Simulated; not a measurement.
# ZrH2: substituted relatives, part 3 of 3

What happens to the structure of ZrH2 under Zr → Nb? Each swap replaces an element on all its sites; cell and atoms are relaxed again.

DFT PBE, scalar-relativistic, plane waves, PAW.

## (7) Relaxing cell and atoms (NbH2)

The input, input.yaml:

```yaml
crystal:
  lattice:
    - [0.0, 2.2808902817, 2.2808902817]
    - [2.2808902817, 0.0, 2.2808902817]
    - [2.2808902817, 2.2808902817, 0.0]
  atoms:
    - { symbol: Nb, position: [0.0, 0.0, 0.0] }
    - { symbol: H, position: [0.75, 0.75, 0.75] }
    - { symbol: H, position: [0.25, 0.25, 0.25] }
basis:
  ecutwfc: 420
kpoints:
  mp_grid: { grid: [16, 16, 16] }
hamiltonian:
  xc: pbe
scf:
  occupations: { method: gaussian, width: 0.1 }
output:
  forces: true
  stress: true
  eigenvalues: true
relax:
  adjacent_minimum: "off"
  f_tol: 0.01
  max_steps: 60
  cell: { stress_tol: 0.1 }
```

What it wrote:

```text
Warning: RAYON_NUM_THREADS=1 ignored (pool sized by the plan → 1); use --threads N
Engine: dft, aarch64-unknown-linux-gnu
Pseudopotentials: kind: paw
Pseudopotential: Nb, paw, valence charge 13, recommended cutoff 420 eV (normal), Nb.paw
Pseudopotential: H, paw, valence charge 1, recommended cutoff 420 eV (normal), H.paw
Functional definition: PBE
  parameter kappa = 0.804
  parameter beta = 0.06672455060314922
  exchange = pbe_x(kappa = kappa, mu = beta*pi^2/3)
  correlation = pbe_c(beta = beta)
Crystal: 3 atoms, lattice volume = 23.732 Å³
Basis set: ecut = 420 eV, 459 PW (Γ), exchange–correlation on 48×48×48 points (8 copies of the dense FFT grid, shifted against one another)
Bands: 12, of which v1, the nominal top of the filled ones, is band 8 counted from 1 (7 counted from 0)
Symmetry: 48 space group operations
Space group: Fm-3m (ITA 225), of the structure as read, at distance tolerance 2.9e-5 Å
k-points: 145 of 4096
Non-local potential: Nb, projectors of the file, l = 0: 3, l = 1: 2, l = 2: 2, l = 3: 1
Non-local potential: H, projectors of the file, l = 0: 2, l = 1: 1
PAW form: soft (Blöchl's): semilocal exchange-correlation on the pseudo side does not see the compensation charge
PAW one-centre angular grid: Nb, 590 points (default); XC on 64 Gauss nodes
PAW one-centre angular grid: H, 110 points (default); XC on 64 Gauss nodes
Initial density: superposition of atomic densities (neutral atoms: chi_scale 0, normalization atom), corrected by the library's trained network
Initial wavefunctions: pseudopotential atomic-orbital guess
Functional: x = pbe(κ = 0.804, μ = 0.2195149727645171), c = pbe(β = 0.06672455060314922)
SCF iter   1: F=—  HF=-4584.764084 eV  |F-HF|=—  |Δ(HF+E_count)|=         —  Δρ=1.83e-3  dr2=5.62e-4  ethr=1.77e-3  ⟨swp⟩=5.0  Hψ=9488  notcnv=0
preconditioner: auto → none  [metal: Δε(μ)=0.023 eV  Ē_g=8.762 eV  σ=0.100 eV  W_gap=0.13  n_scr=8 (ndim 8)  ℏωp=20.2 eV  f_vac=0.000  D(μ)=0.91/eV (n_scr^D=8)  sad-step TF]
SCF iter   2: F=—  HF=-4584.764712 eV  |F-HF|=—  |Δ(HF+E_count)|=   6.28e-4  Δρ=9.54e-4  dr2=1.81e-4  ethr=3.74e-6  ⟨swp⟩=2.4  Hψ=3528  notcnv=0
SCF iter   3: F=—  HF=-4584.764935 eV  |F-HF|=—  |Δ(HF+E_count)|=   2.23e-4  Δρ=1.58e-4  dr2=2.69e-6  ethr=1.20e-6  ⟨swp⟩=2.0  Hψ=1992  notcnv=0
SCF iter   4: F=—  HF=-4584.764933 eV  |F-HF|=—  |Δ(HF+E_count)|=   2.36e-6  Δρ=3.15e-5  dr2=1.10e-7  ethr=1.79e-8  ⟨swp⟩=2.5  Hψ=2674  notcnv=0
iter 5 did not close the SCF: its close was put off for the readings that it lacked (scf_convergence_deferred on its scf_iter line)
SCF iter   5: F=-4584.764933 eV  HF=-4584.764933 eV  |F-HF|=2.37e-8  |Δ(HF+E_count)|=   2.26e-7  Δρ=1.12e-5  dr2=3.20e-8  ethr=7.33e-10  ⟨swp⟩=2.0  Hψ=2266  notcnv=0
SCF iter   6: F=-4584.764933 eV  HF=-4584.764933 eV  |F-HF|=5.66e-10  |Δ(HF+E_count)|=   8.41e-9  Δρ=2.77e-6  dr2=9.22e-10  ethr=2.13e-10  ⟨swp⟩=2.7  Hψ=6542  notcnv=0
SCF 1 converged in 6 iterations: F = -4584.764933 eV  dr2 = 9.22e-10
relax step   1: F+E_penalty+E_count = -4584.76493324 eV  Δ(F+E_penalty+E_count) = +0.000e0 eV  max|allowed force component| = 1.446e-18 eV/Å  Δτ_max = 0.0000 Å  P = -0.228 GPa  Ω = 23.732 Å³  (6 SCF iters, dr2 threshold 1.00e-7 eV, accepted)
Crystal: 3 atoms, lattice volume = 23.659 Å³
Initial density: handed on by an earlier stage of this run
Initial wavefunctions: those handed on with the density
iter 1 solved again at ethr=2.04e-7 eV; its pass at ethr=3.10e-3 eV (dr2=3.06e-5 eV) is discarded
SCF iter   1: F=—  HF=-4584.765022 eV  |F-HF|=—  |Δ(HF+E_count)|=         —  Δρ=3.93e-4  dr2=2.99e-5  ethr=2.04e-7  ⟨swp⟩=2.6  Hψ=10817  notcnv=0
preconditioner: auto → none  [metal: Δε(μ)=0.022 eV  Ē_g=8.793 eV  σ=0.100 eV  W_gap=0.13  n_scr=8 (ndim 8)  ℏωp=20.2 eV  f_vac=0.000  D(μ)=0.90/eV (n_scr^D=8)]
SCF iter   2: F=—  HF=-4584.765010 eV  |F-HF|=—  |Δ(HF+E_count)|=   1.15e-5  Δρ=1.21e-4  dr2=2.09e-6  ethr=1.99e-7  ⟨swp⟩=2.2  Hψ=2244  notcnv=0
SCF iter   3: F=—  HF=-4584.765010 eV  |F-HF|=—  |Δ(HF+E_count)|=   5.39e-7  Δρ=3.13e-5  dr2=1.39e-7  ethr=1.40e-8  ⟨swp⟩=2.5  Hψ=2839  notcnv=0
SCF iter   4: F=-4584.765010 eV  HF=-4584.765010 eV  |F-HF|=1.83e-9  |Δ(HF+E_count)|=   1.24e-8  Δρ=5.56e-6  dr2=2.44e-9  ethr=8.70e-10  ⟨swp⟩=4.0  Hψ=4950  notcnv=0
SCF 2 converged in 4 iterations: F = -4584.765010 eV  dr2 = 2.44e-9
relax step   2: F+E_penalty+E_count = -4584.76500952 eV  Δ(F+E_penalty+E_count) = -7.627e-5 eV  max|allowed force component| = 1.253e-18 eV/Å  Δτ_max = 0.0000 Å  P = +0.324 GPa  Ω = 23.659 Å³  energy of the carried Pulay correction = +9.779e-5 eV  (4 SCF iters, dr2 threshold 1.30e-7 eV, rejected (line search))
Crystal: 3 atoms, lattice volume = 23.702 Å³
iter 1 solved again at ethr=7.04e-8 eV; its pass at ethr=3.10e-3 eV (dr2=1.06e-5 eV) is discarded
SCF iter   1: F=—  HF=-4584.765001 eV  |F-HF|=—  |Δ(HF+E_count)|=         —  Δρ=2.30e-4  dr2=1.03e-5  ethr=7.04e-8  ⟨swp⟩=2.6  Hψ=10809  notcnv=0
preconditioner: auto → none  [metal: Δε(μ)=0.022 eV  Ē_g=8.776 eV  σ=0.100 eV  W_gap=0.13  n_scr=8 (ndim 8)  ℏωp=20.2 eV  f_vac=0.000  D(μ)=0.91/eV (n_scr^D=8)]
SCF iter   2: F=—  HF=-4584.764996 eV  |F-HF|=—  |Δ(HF+E_count)|=   4.80e-6  Δρ=6.96e-5  dr2=7.07e-7  ethr=6.89e-8  ⟨swp⟩=2.2  Hψ=2251  notcnv=0
SCF iter   3: F=—  HF=-4584.764995 eV  |F-HF|=—  |Δ(HF+E_count)|=   4.94e-7  Δρ=1.80e-5  dr2=4.69e-8  ethr=4.71e-9  ⟨swp⟩=2.5  Hψ=2839  notcnv=0
SCF iter   4: F=—  HF=-4584.764995 eV  |F-HF|=—  |Δ(HF+E_count)|=   6.17e-9  Δρ=2.93e-6  dr2=7.03e-10  ethr=3.13e-10  ⟨swp⟩=2.0  Hψ=1975  notcnv=0
SCF iter   5: F=-4584.764995 eV  HF=-4584.764995 eV  |F-HF|=4.55e-12  |Δ(HF+E_count)|=  6.20e-10  Δρ=1.73e-7  dr2=3.23e-12  ethr=1.00e-12  ⟨swp⟩=4.1  Hψ=5406  notcnv=0
SCF 3 converged in 5 iterations: F = -4584.764995 eV  dr2 = 3.23e-12
relax step   3: F+E_penalty+E_count = -4584.76499533 eV  Δ(F+E_penalty+E_count) = -6.208e-5 eV  max|allowed force component| = 1.843e-18 eV/Å  Δτ_max = 0.0000 Å  P = -0.001 GPa  Ω = 23.702 Å³  energy of the carried Pulay correction = +4.045e-5 eV  (5 SCF iters, accepted)
Initial wavefunctions: pseudopotential atomic-orbital guess (no wavefunctions were taken with the density)
iter 1 solved again at ethr=2.11e-8 eV; its pass at ethr=3.10e-3 eV (dr2=3.16e-6 eV) is discarded
SCF iter   1: F=—  HF=-4584.764947 eV  |F-HF|=—  |Δ(HF+E_count)|=         —  Δρ=6.13e-6  dr2=1.21e-9  ethr=2.11e-8  ⟨swp⟩=3.0  Hψ=14400  notcnv=0
preconditioner: auto → none  [metal: Δε(μ)=0.022 eV  Ē_g=8.777 eV  σ=0.100 eV  W_gap=0.13  n_scr=8 (ndim 8)  ℏωp=20.2 eV  f_vac=0.000  D(μ)=0.91/eV (n_scr^D=8)]
SCF iter   2: F=—  HF=-4584.764945 eV  |F-HF|=—  |Δ(HF+E_count)|=   1.75e-6  Δρ=2.87e-6  dr2=2.51e-10  ethr=8.05e-12  ⟨swp⟩=2.3  Hψ=2914  notcnv=0
SCF iter   3: F=-4584.764945 eV  HF=-4584.764945 eV  |F-HF|=9.37e-11  |Δ(HF+E_count)|=  7.43e-10  Δρ=1.04e-6  dr2=3.89e-11  ethr=1.00e-12  ⟨swp⟩=5.2  Hψ=6653  notcnv=0
SCF 4 converged in 3 iterations: F = -4584.764945 eV  dr2 = 3.89e-11
relax step   4: F+E_penalty+E_count = -4584.76494492 eV  Δ(F+E_penalty+E_count) = +5.041e-5 eV  max|allowed force component| = 1.735e-18 eV/Å  Δτ_max = 0.0000 Å  P = -0.001 GPa  Ω = 23.702 Å³  stress off target by 1.11e-3 GPa  SCF on the basis re-selected at this cell (its energy is not comparable with the rows above)  (3 SCF iters)
basis re-selected at this cell: Δ(F+E_penalty+E_count) = +5.041e-5 eV, ΔP = -0.000 GPa vs the last step (what re-selecting the basis moved, of the pressure what is left beyond the Pulay correction that the steps carried, after the strain that the cell walked since its last selection, with what the two solves' SCF thresholds leave and, on support functions, any second-order correction that the steps lacked; it is no measure of the basis error at this ecutwfc). This SCF's stress stands 1.11e-3 GPa from its target on what of the cell is left free (relax.cell.stress_tol is 1.00e-1 GPa) and its largest allowed force component is 1.73e-18 eV/Å (relax.f_tol is 1.00e-2 eV/Å): within both
SCF converged after 3 iterations
Free energy (F): -4584.764945 eV
Harris-Foulkes:  -4584.764945 eV  (|F-HF|=9.37e-11)
Internal energy: -4584.760409 eV  (E = F + TS)
E sigma→0 (E₀):  -4584.762677 eV
Entropy (-TS):   -0.004536 eV (-1.512 meV/atom)
Fermi energy:    15.206405 eV
--- Per-component energies (eV) ---
  E_band       = -103.961206
  E_kinetic    = 423.493323
  E_local      = -805.398758  (includes V_loc(G=0)·N_el)
  E_nonlocal   = 122.381343
  E_hartree    = 250.858062
  E_xc         = -194.558584
  E_vxc        = -237.715142  (∫ρ·V_xc dr)
  E_paw        = -3074.323183  (= ΣΔE_a)
  E_vpaw       = -108.435531  (= ΣTr[D̂ρ^β])
  E_aug_tail   = -0.002458  (compensation charges beyond the density's cutoff)
  E_ewald      = -1307.210154
  E_smearing   = -0.004536  (= −TS)
  E_closure    = 0.000000  (closes the sum)
  Σ components = -4584.764945   (vs F -4584.764945, Δ=0.00e0)
--- Forces (eV/Å), atoms counted from 1 ---
  atom   1  Nb    -0.00000000    -0.00000000     0.00000000
  atom   2  H     -0.00000000     0.00000000     0.00000000
  atom   3  H      0.00000000     0.00000000    -0.00000000
  max |Σ_I F_I| component: 1.73e-18 eV/Å
--- Stress (GPa, compression-positive) ---
       -0.001110      -0.000000       0.000000
       -0.000000      -0.001110      -0.000000
       -0.000000      -0.000000      -0.001110
  P = ⅓ Tr σ = -0.0011 GPa (-0.011 kbar)
--- Band table (eV; the first three rows and the last of 145) ---
  k-point 0: bands = ["-40.2263", "-16.0048", "-16.0048", "-16.0048", "4.4812", "13.8408", "13.8408", "13.8408", "13.9511", "16.4429", "16.4429", "27.3794"]
  k-point 1: bands = ["-40.2230", "-16.0323", "-16.0081", "-16.0081", "4.5883", "12.6644", "13.8958", "13.8958", "15.2569", "16.3963", "16.3963", "26.3766"]
  k-point 2: bands = ["-40.2138", "-16.1098", "-16.0175", "-16.0175", "4.8957", "11.6020", "14.0395", "14.0395", "16.2951", "16.2951", "16.6941", "25.1556"]
  k-point 144: bands = ["-40.1125", "-16.4575", "-16.4575", "-16.2401", "8.7258", "8.7258", "12.0267", "15.5212", "18.0596", "20.0383", "20.0383", "21.6794"]
--- Relaxed structure (3 steps of the walk, 2 accepted, 1 SCFs on fresh bases) ---
  F+E_penalty+E_count = -4584.76494492 eV   max|allowed force component| = 1.735e-18 eV/Å   (the final SCF, on the basis selected at the relaxed cell)
  cell:  # Å, volume = 23.7022 Å³
    - [1.253939211220397e-35, 2.2799212493636003, 2.2799212493636003]
    - [2.2799212493636003, -5.6049092361851485e-34, 2.2799212493636003]
    - [2.2799212493636003, 2.2799212493636003, -1.4032176887466368e-34]
  atoms:
    - { symbol: Nb, position: [-5.00936199415814e-36, -1.3766010784129138e-35, 2.714263357602833e-35] }
    - { symbol: H, position: [0.7500000000000001, 0.7500000000000001, 0.7500000000000001] }
    - { symbol: H, position: [0.25, 0.25, 0.25] }
```

It took 11 s on 1 thread of an Arm CPU, shared host; peak memory 0.33 GiB.

Relaxation path:

| step | E - E(step 1) (eV/cell) | largest force component (eV/Å) | pressure (GPa) | volume (Å³) |
| --- | --- | --- | --- | --- |
| 1 | 0.0000 | 0.0000 | -0.23 | 23.73 |
| 2 | -0.0001 | 0.0000 | 0.32 | 23.66 |
| 3 | -0.0001 | 0.0000 | 0.00 | 23.70 |
| 4 | 0.0000 | 0.0000 | 0.00 | 23.70 |

Step 1 is the start. Step 4 repeats the geometry before it on a plane-wave basis chosen anew for that cell, so its energy need not be comparable with the rows above.

Lengths and angles in the start's conventional setting:

|  | before | after | change |
| --- | --- | --- | --- |
| a (Å) | 4.562 | 4.560 | 0.0 % |
| b (Å) | 4.562 | 4.560 | 0.0 % |
| c (Å) | 4.562 | 4.560 | 0.0 % |
| volume (Å³/atom) | 7.91 | 7.90 | -0.1 % |
| shortest distance (Å) | 1.975 | 1.974 | 0.0 % |
| space group (0.01 Å) | Fm-3m | Fm-3m | same |

The run keeps the 48 symmetry operations of the start, so it could not have lowered the symmetry.

## (8) Comparison

```tsv
swap	formula	volume (Å³/atom)	a (Å)	b (Å)	c (Å)	gap (eV)	space group	ΔH_f (eV/atom)
none	ZrH2	9.26	3.400	3.400	3.400	metal	Fm-3m (225)	-0.566
Zr → Nb	NbH2	7.90	3.224	3.224	3.224	metal	Fm-3m (225)	-0.245
```

Lengths are those of the computed cell. ΔH_f is taken against the elements in their standard states, computed with the same functional; temperature and zero-point motion are left out.

## (9) Outcome

This closing draws on all 3 parts. Changes of volume or cell count from the first structure of part 1.

| quantity | value |
| --- | --- |
| relaxed cell (conventional) | a = 4.808 Å, b = 4.808 Å, c = 4.808 Å, α = 90.00°, β = 90.00°, γ = 90.00° |
| space group (0.01 Å) | Fm-3m (No. 225) |
| volume | 9.26 Å³/atom |
| formation energy (elements from runs with the same settings, not shown) | -0.57 eV/atom |
| Zr → Nb (NbH2) | 7.90 Å³/atom, gap none (metal), ΔH_f -0.24 eV/atom |

The cell shrank by 0.6 % in volume on relaxing. Zr → Nb changes the volume per atom by -14.7 %. Both are metals at this level. ZrH2 has the lowest formation energy in this structure (-0.57 eV/atom). A negative value alone does not show stability: other structures and competing compounds were not computed.
